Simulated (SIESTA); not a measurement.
**ZrB in SIESTA: the effect of Hubbard term**

The system is ZrB.

```
Zr B
1.0
     0.00000    2.32500    2.32500
     2.32500    0.00000    2.32500
     2.32500    2.32500    0.00000
Zr B
1 1
Direct
  0.00000 0.00000 0.00000
  0.50000 0.50000 0.50000
```

Alike in all runs:

| Property | Result |
| --- | --- |
| Program | SIESTA 5.4.2 |
| Task | density of states |
| Functional | PBEsol |
| Potentials or basis | PseudoDojo 0.4 standard (PBEsol files) |
| Basis | DZP (energy shift 0.003 Ry; two zetas on semicore shells) |
| Grid cutoff | 800 Ry |
| Energy shift | 0.003 Ry |
| k mesh | 8 × 8 × 8 |
| Occupations | fermi-dirac, width 0.05 eV |
| Spin | no spin polarisation |
| Hubbard projector method | 1 |
| U from the first cycle | yes |
| broadening (eV) | 0.05 eV |
| window from (eV) | -25 eV |
| window to (eV) | 5 eV |
| energy points | 301 |

```csv
Hubbard term,pressure (GPa)
none,30.8
Zr d U = 2 eV,35.6
Zr d U = 4 eV,?
Zr d U = 6 eV,48.7
```

Task: What does the run with Hubbard term Zr d U = 4 eV give?

Result: Pressure 41.0 GPa.

Worked out: A straight line through the other rows of the pressure, of slope 3.03 GPa per eV, gives 42.4 GPa, against the run's 41.0.

Caveats: the pressure on the cell as given is tens of GPa; the basis of atomic orbitals isn't converged, which shifts pressures, moduli and gaps; U without spin polarisation on a metal has little footing (some runs); the U is typed as a test and isn't derived for this compound (some runs).

Time and hardware: 4 timed runs behind this (inputs of 2 atoms) took 66 s to 5.2 min of wall time each, on one thread of Intel Xeon 6975P-C (Granite Rapids). Launch command of the longest: `siesta < ZrB.fdf > ZrB.out 2>&1`. The hosts were shared with other jobs.
